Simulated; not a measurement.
# AlGaN2: a Ga vacancy

What does a Ga vacancy do to the electrons of AlGaN2 (P-4m2 host)? The defect is relaxed in a supercell and its densities are compared with the perfect crystal's.

Method: DFT PBE, scalar-relativistic, plane waves, PAW.

## Step 1: The starting structure

Symmetry: P-4m2, No. 115, tetragonal system. Conventional cell: a = 3.141 Å, b = 3.141 Å, c = 4.424 Å, α = 90.00°, β = 90.00°, γ = 90.00°. Al (site symmetry -4m2) has 4 N at 1.89 Å in its first shell of neighbours. Ga (site symmetry -4m2) is surrounded by 4 N at 1.95 Å. N (site symmetry 2mm) is surrounded by 2 Al at 1.89 Å and 2 Ga at 1.95 Å.

Coordinates:

```cif
data_structure
_symmetry_space_group_name_H-M 'P-4m2'
_symmetry_Int_Tables_number 115
_cell_length_a 3.1409
_cell_length_b 3.1409
_cell_length_c 4.4238
_cell_angle_alpha 90.000
_cell_angle_beta 90.000
_cell_angle_gamma 90.000
_cell_volume 43.64
loop_
_atom_site_label
_atom_site_type_symbol
_atom_site_symmetry_multiplicity
_atom_site_Wyckoff_symbol
_atom_site_fract_x
_atom_site_fract_y
_atom_site_fract_z
_atom_site_occupancy
Al1 Al 1 c 0.50000 0.50000 0.50000 1
Ga1 Ga 1 a 0.00000 0.00000 0.00000 1
N1 N 2 g 0.50000 0.00000 0.26174 1
```

The runs take a perfect supercell of 64 atoms; the defect goes to fractional position (0.000, 0.000, 0.000).

## Step 2: The perfect supercell

input.yaml reads:

```yaml
crystal:
  lattice:
    - [-6.281754, -6.281754, 0.0]
    - [6.281754, -6.281754, 0.0]
    - [0.0, 6.281754, 8.847676]
  atoms:
    - { symbol: Al, position: [0.875, 0.125, 0.25] }
    - { symbol: Al, position: [0.875, 0.125, 0.75] }
    - { symbol: Al, position: [0.875, 0.625, 0.75] }
    - { symbol: Al, position: [0.375, 0.125, 0.25] }
    - { symbol: Al, position: [0.625, 0.375, 0.75] }
    - { symbol: Al, position: [0.875, 0.625, 0.25] }
    - { symbol: Al, position: [0.375, 0.125, 0.75] }
    - { symbol: Al, position: [0.625, 0.375, 0.25] }
    - { symbol: Al, position: [0.375, 0.625, 0.75] }
    - { symbol: Al, position: [0.625, 0.875, 0.25] }
    - { symbol: Al, position: [0.125, 0.375, 0.75] }
    - { symbol: Al, position: [0.375, 0.625, 0.25] }
    - { symbol: Al, position: [0.625, 0.875, 0.75] }
    - { symbol: Al, position: [0.125, 0.375, 0.25] }
    - { symbol: Al, position: [0.125, 0.875, 0.25] }
    - { symbol: Al, position: [0.125, 0.875, 0.75] }
    - { symbol: Ga, position: [0.0, 0.0, 0.0] }
    - { symbol: Ga, position: [0.0, 0.0, 0.5] }
    - { symbol: Ga, position: [0.0, 0.5, 0.5] }
    - { symbol: Ga, position: [0.5, 0.0, 0.0] }
    - { symbol: Ga, position: [0.75, 0.25, 0.5] }
    - { symbol: Ga, position: [0.0, 0.5, 0.0] }
    - { symbol: Ga, position: [0.5, 0.0, 0.5] }
    - { symbol: Ga, position: [0.75, 0.25, 0.0] }
    - { symbol: Ga, position: [0.5, 0.5, 0.5] }
    - { symbol: Ga, position: [0.75, 0.75, 0.0] }
    - { symbol: Ga, position: [0.25, 0.25, 0.5] }
    - { symbol: Ga, position: [0.5, 0.5, 0.0] }
    - { symbol: Ga, position: [0.75, 0.75, 0.5] }
    - { symbol: Ga, position: [0.25, 0.25, 0.0] }
    - { symbol: Ga, position: [0.25, 0.75, 0.0] }
    - { symbol: Ga, position: [0.25, 0.75, 0.5] }
    - { symbol: "N", position: [0.809566, 0.059566, 0.369132] }
    - { symbol: "N", position: [0.809566, 0.059566, 0.869132] }
    - { symbol: "N", position: [0.559566, 0.309566, 0.369132] }
    - { symbol: "N", position: [0.809566, 0.559566, 0.869132] }
    - { symbol: "N", position: [0.309566, 0.059566, 0.369132] }
    - { symbol: "N", position: [0.559566, 0.309566, 0.869132] }
    - { symbol: "N", position: [0.809566, 0.559566, 0.369132] }
    - { symbol: "N", position: [0.309566, 0.059566, 0.869132] }
    - { symbol: "N", position: [0.559566, 0.809566, 0.869132] }
    - { symbol: "N", position: [0.059566, 0.309566, 0.369132] }
    - { symbol: "N", position: [0.309566, 0.559566, 0.869132] }
    - { symbol: "N", position: [0.559566, 0.809566, 0.369132] }
    - { symbol: "N", position: [0.059566, 0.309566, 0.869132] }
    - { symbol: "N", position: [0.309566, 0.559566, 0.369132] }
    - { symbol: "N", position: [0.059566, 0.809566, 0.869132] }
    - { symbol: "N", position: [0.059566, 0.809566, 0.369132] }
    - { symbol: "N", position: [0.940434, 0.440434, 0.630868] }
    - { symbol: "N", position: [0.690434, 0.190434, 0.630868] }
    - { symbol: "N", position: [0.940434, 0.440434, 0.130868] }
    - { symbol: "N", position: [0.690434, 0.190434, 0.130868] }
    - { symbol: "N", position: [0.940434, 0.940434, 0.130868] }
    - { symbol: "N", position: [0.440434, 0.440434, 0.630868] }
    - { symbol: "N", position: [0.690434, 0.690434, 0.130868] }
    - { symbol: "N", position: [0.940434, 0.940434, 0.630868] }
    - { symbol: "N", position: [0.190434, 0.190434, 0.630868] }
    - { symbol: "N", position: [0.440434, 0.440434, 0.130868] }
    - { symbol: "N", position: [0.690434, 0.690434, 0.630868] }
    - { symbol: "N", position: [0.190434, 0.190434, 0.130868] }
    - { symbol: "N", position: [0.440434, 0.940434, 0.130868] }
    - { symbol: "N", position: [0.190434, 0.690434, 0.130868] }
    - { symbol: "N", position: [0.440434, 0.940434, 0.630868] }
    - { symbol: "N", position: [0.190434, 0.690434, 0.630868] }
basis:
  ecutwfc: 420
  fft_grid_basis: typed
kpoints:
  mp_grid: { grid: [2, 2, 2] }
hamiltonian:
  xc: pbe
  pseudopotentials: { kind: paw }
scf:
  occupations: { method: gaussian, width: 0.05 }
output:
  forces: true
  stress: false
  eigenvalues: true
  bader: false
  write_density: true
  volumetric_format: npy
```

Run with:

```
dft run input.yaml --threads 8 --pin off --max-ram 16384MiB --backend cpu --events-out ev --progress --plain --runs-dir out
```

Output, shortened:

```text
Warning: RAYON_NUM_THREADS=8 ignored (pool sized by the plan → 8); use --threads N
[...]
Pseudopotentials: kind: paw
Pseudopotential: Al, paw, valence charge 3, recommended cutoff 420 eV (normal), Al.paw
Pseudopotential: Ga, paw, valence charge 13, recommended cutoff 420 eV (normal), Ga.paw
Pseudopotential: N, paw, valence charge 5, recommended cutoff 420 eV (normal), N.paw
Functional definition: PBE
[...]
Crystal: 64 atoms, lattice volume = 698.266 Å³
Basis set: ecut = 420 eV, 13609 PW (Γ), exchange–correlation on 120×120×150 points (8 copies of the dense FFT grid, shifted against one another)
Bands: 272, of which v1, the nominal top of the filled ones, is band 208 counted from 1 (207 counted from 0)
[...]
SCF iter   7: F=-81473.471447 eV  HF=-81473.471447 eV  |F-HF|=2.95e-9  |Δ(HF+E_count)|=   2.74e-8  Δρ=1.16e-6  dr2=7.09e-9  ethr=2.40e-11  ⟨swp⟩=8.8  Hψ=3483  notcnv=0
[...]
SCF converged after 7 iterations
Free energy (F): -81473.471447 eV
[...]
E sigma→0 (E₀):  -81473.471447 eV
Fermi energy:    9.833803 eV
[...]
--- Forces (eV/Å), atoms counted from 1 ---
  atom   1  Al     0.00000000    -0.00000000    -0.00000000
  atom   2  Al     0.00000000    -0.00000000    -0.00000000
  atom   3  Al     0.00000000    -0.00000000    -0.00000000
  atom   4  Al     0.00000000    -0.00000000     0.00000000
  atom   5  Al     0.00000000    -0.00000000    -0.00000000
  atom   6  Al     0.00000000    -0.00000000    -0.00000000
  atom   7  Al    -0.00000000    -0.00000000    -0.00000000
  atom   8  Al     0.00000000    -0.00000000    -0.00000000
[...]
--- Band table (eV) ---
[...]
```

Wall time 5.4 s (8 threads of Arm Neoverse V2, shared host); peak memory 3.6 GiB.

## Step 3: Relaxing the defect cell

Atoms within 3.2 Å of the site are nudged at random by about 0.03 Å, and the nearest get small starting moments, so that symmetry and spin can break.

input.yaml reads:

```yaml
crystal:
  lattice:
    - [-6.281754, -6.281754, 0.0]
    - [6.281754, -6.281754, 0.0]
    - [0.0, 6.281754, 8.847676]
  atoms:
    - { symbol: Al, position: [0.8738706746, 0.1206201414, 0.2511317082] }
    - { symbol: Al, position: [0.8714604957, 0.1276014249, 0.7510076039] }
    - { symbol: Al, position: [0.876140678, 0.62684038, 0.7518529793] }
    - { symbol: Al, position: [0.3782776431, 0.1249741038, 0.2496703818] }
    - { symbol: Al, position: [0.625, 0.375, 0.75] }
    - { symbol: Al, position: [0.875, 0.625, 0.25] }
    - { symbol: Al, position: [0.375, 0.125, 0.75] }
    - { symbol: Al, position: [0.625, 0.375, 0.25] }
    - { symbol: Al, position: [0.375, 0.625, 0.75] }
    - { symbol: Al, position: [0.625, 0.875, 0.25] }
    - { symbol: Al, position: [0.125, 0.375, 0.75] }
    - { symbol: Al, position: [0.375, 0.625, 0.25] }
    - { symbol: Al, position: [0.6288971606, 0.8751229763, 0.7492791973] }
    - { symbol: Al, position: [0.1262496758, 0.3737922893, 0.2500876221] }
    - { symbol: Al, position: [0.1230255695, 0.8726000262, 0.2497693102] }
    - { symbol: Al, position: [0.1261479088, 0.8720129483, 0.7512076355] }
    - { symbol: Ga, position: [0.0, 0.0, 0.5] }
    - { symbol: Ga, position: [0.0, 0.5, 0.5] }
    - { symbol: Ga, position: [0.5, 0.0, 0.0] }
    - { symbol: Ga, position: [0.75, 0.25, 0.5] }
    - { symbol: Ga, position: [0.0, 0.5, 0.0] }
    - { symbol: Ga, position: [0.5, 0.0, 0.5] }
    - { symbol: Ga, position: [0.73985236, 0.2427395449, -0.0109632659] }
    - { symbol: Ga, position: [0.5, 0.5, 0.5] }
    - { symbol: Ga, position: [0.752823648, 0.7504028842, 7.48725e-05] }
    - { symbol: Ga, position: [0.25, 0.25, 0.5] }
    - { symbol: Ga, position: [0.5, 0.5, 0.0] }
    - { symbol: Ga, position: [0.75, 0.75, 0.5] }
    - { symbol: Ga, position: [0.2514417233, 0.2527847971, 0.0070974707] }
    - { symbol: Ga, position: [0.2542578903, 0.7489116531, 0.0004462286] }
    - { symbol: Ga, position: [0.25, 0.75, 0.5] }
    - { symbol: "N", position: [0.809566, 0.059566, 0.369132] }
    - { symbol: "N", position: [0.8069389796, 0.0548825067, 0.8666656938], spin: 0.5 }
    - { symbol: "N", position: [0.559566, 0.309566, 0.369132] }
    - { symbol: "N", position: [0.809566, 0.559566, 0.869132] }
    - { symbol: "N", position: [0.309566, 0.059566, 0.369132] }
    - { symbol: "N", position: [0.559566, 0.309566, 0.869132] }
    - { symbol: "N", position: [0.809566, 0.559566, 0.369132] }
    - { symbol: "N", position: [0.309566, 0.059566, 0.869132] }
    - { symbol: "N", position: [0.559566, 0.809566, 0.869132] }
    - { symbol: "N", position: [0.059566, 0.309566, 0.369132] }
    - { symbol: "N", position: [0.309566, 0.559566, 0.869132] }
    - { symbol: "N", position: [0.559566, 0.809566, 0.369132] }
    - { symbol: "N", position: [0.059566, 0.309566, 0.869132] }
    - { symbol: "N", position: [0.309566, 0.559566, 0.369132] }
    - { symbol: "N", position: [0.0584850206, 0.805667006, 0.8671158503], spin: 0.5 }
    - { symbol: "N", position: [0.059566, 0.809566, 0.369132] }
    - { symbol: "N", position: [0.940434, 0.440434, 0.630868] }
    - { symbol: "N", position: [0.690434, 0.190434, 0.630868] }
    - { symbol: "N", position: [0.940434, 0.440434, 0.130868] }
    - { symbol: "N", position: [0.690434, 0.190434, 0.130868] }
    - { symbol: "N", position: [0.9363175277, 0.936163633, 0.1305254306], spin: 0.5 }
    - { symbol: "N", position: [0.440434, 0.440434, 0.630868] }
    - { symbol: "N", position: [0.690434, 0.690434, 0.130868] }
    - { symbol: "N", position: [0.940434, 0.940434, 0.630868] }
    - { symbol: "N", position: [0.190434, 0.190434, 0.630868] }
    - { symbol: "N", position: [0.440434, 0.440434, 0.130868] }
    - { symbol: "N", position: [0.690434, 0.690434, 0.630868] }
    - { symbol: "N", position: [0.1991191929, 0.191571362, 0.1364386548], spin: 0.5 }
    - { symbol: "N", position: [0.440434, 0.940434, 0.130868] }
    - { symbol: "N", position: [0.190434, 0.690434, 0.130868] }
    - { symbol: "N", position: [0.440434, 0.940434, 0.630868] }
    - { symbol: "N", position: [0.190434, 0.690434, 0.630868] }
magnetization:
  spin_polarized: true
basis:
  ecutwfc: 420
  fft_grid_basis: typed
kpoints:
  mp_grid: { grid: [2, 2, 2] }
hamiltonian:
  xc: pbe
  pseudopotentials: { kind: paw }
scf:
  occupations: { method: gaussian, width: 0.05 }
output:
  forces: true
  stress: false
  eigenvalues: false
  bader: false
  write_density: false
  volumetric_format: npy
  populations: true
relax:
  adjacent_minimum: "off"
  max_steps: 30
  f_tol: 0.05
```

Run with:

```
dft run input.yaml --threads 8 --pin off --max-ram 16384MiB --backend cpu --events-out ev --progress --plain --runs-dir out
```

Output:

```text
settings of this run that can trade accuracy for cost: output.eigenvalues: false. Do not mix this run's numbers with those of runs without the same settings; the input reference describes each key
Warning: RAYON_NUM_THREADS=8 ignored (pool sized by the plan → 8); use --threads N
Engine: dft, aarch64-unknown-linux-gnu
[... 5 set-up lines as earlier in the session ...]
  parameter kappa = 0.804
  parameter beta = 0.06672455060314922
  exchange = pbe_x(kappa = kappa, mu = beta*pi^2/3)
  correlation = pbe_c(beta = beta)
Crystal: 63 atoms, lattice volume = 698.266 Å³
Basis set: ecut = 420 eV, 13609 PW (Γ), exchange–correlation on 120×120×150 points (8 copies of the dense FFT grid, shifted against one another)
Bands: 266, of which v1, the nominal top of the filled ones, is band 202 counted from 1 (201 counted from 0)
Symmetry: 1 space group operations
Space group: P1 (ITA 1), of the structure as read, at distance tolerance 8.9e-5 Å
Magnetic group: BNS 1.1 (UNI 1), of the structure as read, at distance tolerance 8.9e-5 Å
k-points: 8
Non-local potential: Al, projectors of the file, l = 0: 2, l = 1: 2, l = 2: 1
Non-local potential: Ga, projectors of the file, l = 0: 2, l = 1: 2, l = 2: 3, l = 3: 1
Non-local potential: N, projectors of the file, l = 0: 2, l = 1: 2, l = 2: 1
PAW form: soft (Blöchl's): semilocal exchange-correlation on the pseudo side does not see the compensation charge
PAW one-centre angular grid: Al, 110 points (default); XC on 64 Gauss nodes
PAW one-centre angular grid: Ga, 590 points (default); XC on 64 Gauss nodes
PAW one-centre angular grid: N, 110 points (default); XC on 64 Gauss nodes
Initial density: superposition of atomic densities (chi_scale 0.1, normalization cell, long waves kept (reshape's long-wave potential 0.27 eV rms))
Starting moments: Σ|m| = 2 μB on 4 of 63 sites
Initial wavefunctions: pseudopotential atomic-orbital guess
Functional: x = pbe(κ = 0.804, μ = 0.2195149727645171), c = pbe(β = 0.06672455060314922)
SCF iter   1: F=—  HF=-77712.952616 eV  |F-HF|=—  |Δ(HF+E_count)|=         —  Δρ=6.22e-2 (↑6.09e-2 ↓6.22e-2)  dr2=1.06e2  dr2_m=7.57e-1  M=3.000 μB ∫|m|=3.121 μB  β_m=1.00  ethr=3.10e-3  ⟨swp⟩=5.1  Hψ=15371  notcnv=0  defer=415
preconditioner: auto → Resta (q_TF=auto, 2.489 Å⁻¹)  ε∞=4.0  [insulator: Δε(μ)=0.217 eV  Ē_g=16.345 eV  σ=0.050 eV  W_gap=1.00  n_scr=186 (ndim 8)  ℏωp=28.2 eV  f_vac=0.000  D(μ)=0.03/eV (n_scr^D=0)  ε∞_Penn≈4.0]
spin=Collinear: Resta preconditioning applied to the charge; magnetization (m = ρ↑ − ρ↓) channel mixes plain (no charge-response kernel on spin).
SCF iter   2: F=—  HF=-77690.607260 eV  |F-HF|=—  |Δ(HF+E_count)|=    2.23e1  Δρ=3.29e-2 (↑3.28e-2 ↓3.29e-2)  dr2=2.94e1  dr2_m=1.09e-2  M=3.000 μB ∫|m|=3.194 μB  β_m=1.00  ethr=3.10e-3  ⟨swp⟩=2.4  Hψ=8196  notcnv=0  defer=935
SCF iter   3: F=—  HF=-77683.159691 eV  |F-HF|=—  |Δ(HF+E_count)|=    7.45e0  Δρ=1.56e-2 (↑1.56e-2 ↓1.56e-2)  dr2=3.72e0  dr2_m=5.10e-3  M=3.000 μB ∫|m|=3.217 μB  β_m=0.30  ethr=3.10e-3  ⟨swp⟩=2.9  Hψ=7299  notcnv=0  defer=930
SCF iter   4: F=—  HF=-77682.527027 eV  |F-HF|=—  |Δ(HF+E_count)|=   6.33e-1  Δρ=3.23e-3 (↑3.23e-3 ↓3.16e-3)  dr2=2.05e-1  dr2_m=3.64e-3  M=3.000 μB ∫|m|=3.220 μB  β_m=0.30  ethr=9.22e-4  ⟨swp⟩=3.2  Hψ=6901  notcnv=0  defer=926
SCF iter   5: F=—  HF=-77682.583887 eV  |F-HF|=—  |Δ(HF+E_count)|=   5.69e-2  Δρ=2.31e-3 (↑2.16e-3 ↓2.31e-3)  dr2=5.83e-2  dr2_m=2.95e-3  M=3.000 μB ∫|m|=3.222 μB  β_m=0.30  ethr=5.08e-5  ⟨swp⟩=2.1  Hψ=4083  notcnv=0  defer=926
SCF iter   6: F=—  HF=-77682.621893 eV  |F-HF|=—  |Δ(HF+E_count)|=   3.80e-2  Δρ=1.40e-3 (↑1.20e-3 ↓1.40e-3)  dr2=1.78e-2  dr2_m=1.97e-3  M=3.000 μB ∫|m|=3.224 μB  β_m=0.30  ethr=1.45e-5  ⟨swp⟩=2.2  Hψ=5812  notcnv=0  defer=926
[... 145 lines left out ...]
    - { symbol: N, position: [0.5586253378782897, 0.808531007994033, 0.8689996577952908] }
    - { symbol: N, position: [0.059268702434805864, 0.31045313851491674, 0.3700611294230884] }
    - { symbol: N, position: [0.30984418486140586, 0.5594068300227792, 0.8695701072889868] }
    - { symbol: N, position: [0.5599731494073142, 0.8088350514735264, 0.36915156364942475] }
    - { symbol: N, position: [0.06014859946914747, 0.31004689955177117, 0.8689894967303091] }
    - { symbol: N, position: [0.30920203176417516, 0.5591885307613838, 0.36929575589515173] }
    - { symbol: N, position: [0.06412510951994477, 0.7948993231998157, 0.8593641192952259] }
    - { symbol: N, position: [0.060175495660192896, 0.8093353914016449, 0.3693007213441814] }
    - { symbol: N, position: [0.939965644772339, 0.44010482708491333, 0.6307750907795303] }
    - { symbol: N, position: [0.690891579137538, 0.18990286323146333, 0.6307900887709583] }
    - { symbol: N, position: [0.9399067718812008, 0.44107318731730605, 0.13099422684398837] }
    - { symbol: N, position: [0.6895892549206383, 0.19075035221395986, 0.1309886804289447] }
    - { symbol: N, position: [0.9359437670604108, 0.9355158396825337, 0.14070524161227133] }
    - { symbol: N, position: [0.4401083247636892, 0.43969646667722184, 0.6308902126041787] }
    - { symbol: N, position: [0.6902878577108462, 0.6898764916022129, 0.1304861305561807] }
    - { symbol: N, position: [0.940783216354205, 0.9403907741925212, 0.6299339872025405] }
    - { symbol: N, position: [0.19084970241005178, 0.19042865532319816, 0.6308680711653503] }
    - { symbol: N, position: [0.4402840318292047, 0.43985009196999847, 0.13049462501389666] }
    - { symbol: N, position: [0.6892147537818933, 0.688829226663334, 0.629955126365433] }
    - { symbol: N, position: [0.2048155933451233, 0.20440711211716558, 0.14069384316060785] }
    - { symbol: N, position: [0.4414620062516946, 0.9395002049076336, 0.1310085683293148] }
    - { symbol: N, position: [0.19118845492131836, 0.689180572070981, 0.1310236537069965] }
    - { symbol: N, position: [0.4405441996007601, 0.9395526649215393, 0.6307938956557286] }
    - { symbol: N, position: [0.19034625217266604, 0.6904848725556563, 0.6307738863440363] }
--- Löwdin populations: 63 sites ---
  site symbol       q [e]    m [muB]
     0     Al      1.8909    -0.0120
     1     Al      1.8909    -0.0120
     2     Al      1.8910    -0.0120
     3     Al      1.8909    -0.0120
     4     Al      1.8924    -0.0020
     5     Al      1.8923    -0.0020
     6     Al      1.8923    -0.0020
     7     Al      1.8923    -0.0020
     8     Al      1.8923    -0.0020
     9     Al      1.8923    -0.0020
    10     Al      1.8923    -0.0020
    11     Al      1.8923    -0.0020
    12     Al      1.8909    -0.0120
    13     Al      1.8909    -0.0120
    14     Al      1.8909    -0.0120
    15     Al      1.8909    -0.0120
    16     Ga     12.2664    -0.0024
    17     Ga     12.2665    -0.0024
    18     Ga     12.2582     0.0002
    19     Ga     12.2710     0.0091
    20     Ga     12.2582     0.0002
    21     Ga     12.2665    -0.0024
    22     Ga     12.2603    -0.0156
    23     Ga     12.2665    -0.0024
    24     Ga     12.2603    -0.0157
    25     Ga     12.2638    -0.0004
    26     Ga     12.2687     0.0031
    27     Ga     12.2639    -0.0004
    28     Ga     12.2603    -0.0157
    29     Ga     12.2603    -0.0157
    30     Ga     12.2710     0.0091
    31      N      5.8610     0.0435
    32      N      5.7221     0.6415
    33      N      5.8610     0.0435
    34      N      5.8766     0.0002
    35      N      5.8772     0.0020
    36      N      5.8658     0.0486
    37      N      5.8693     0.0052
    38      N      5.8766     0.0002
    39      N      5.8766     0.0002
    40      N      5.8772     0.0020
    41      N      5.8657     0.0488
    42      N      5.8693     0.0052
    43      N      5.8766     0.0002
    44      N      5.8609     0.0436
    45      N      5.7205     0.6454
    46      N      5.8609     0.0436
    47      N      5.8610     0.0435
    48      N      5.8610     0.0433
    49      N      5.8767     0.0002
    50      N      5.8766     0.0002
    51      N      5.7203     0.6458
    52      N      5.8693     0.0052
    53      N      5.8657     0.0489
    54      N      5.8772     0.0020
    55      N      5.8693     0.0052
    56      N      5.8658     0.0488
    57      N      5.8772     0.0020
    58      N      5.7207     0.6450
    59      N      5.8766     0.0002
    60      N      5.8766     0.0002
    61      N      5.8610     0.0434
    62      N      5.8610     0.0436
  spilling = 0.003819 (of n_electrons = 403.000000)
settings of this run that can trade accuracy for cost: output.eigenvalues: false. Do not mix this run's numbers with those of runs without the same settings; the input reference describes each key
```

Wall time 1.9 min (8 threads of Arm Neoverse V2, shared host); peak memory 7.2 GiB.

```tsv
step	energy from step 1 (eV)	largest force component (eV/Å)
1	0.000	1.993
2	-0.592	0.792
3	-0.721	0.051
4	-0.723	0.010
```

(Continued in part 2 of 3.)
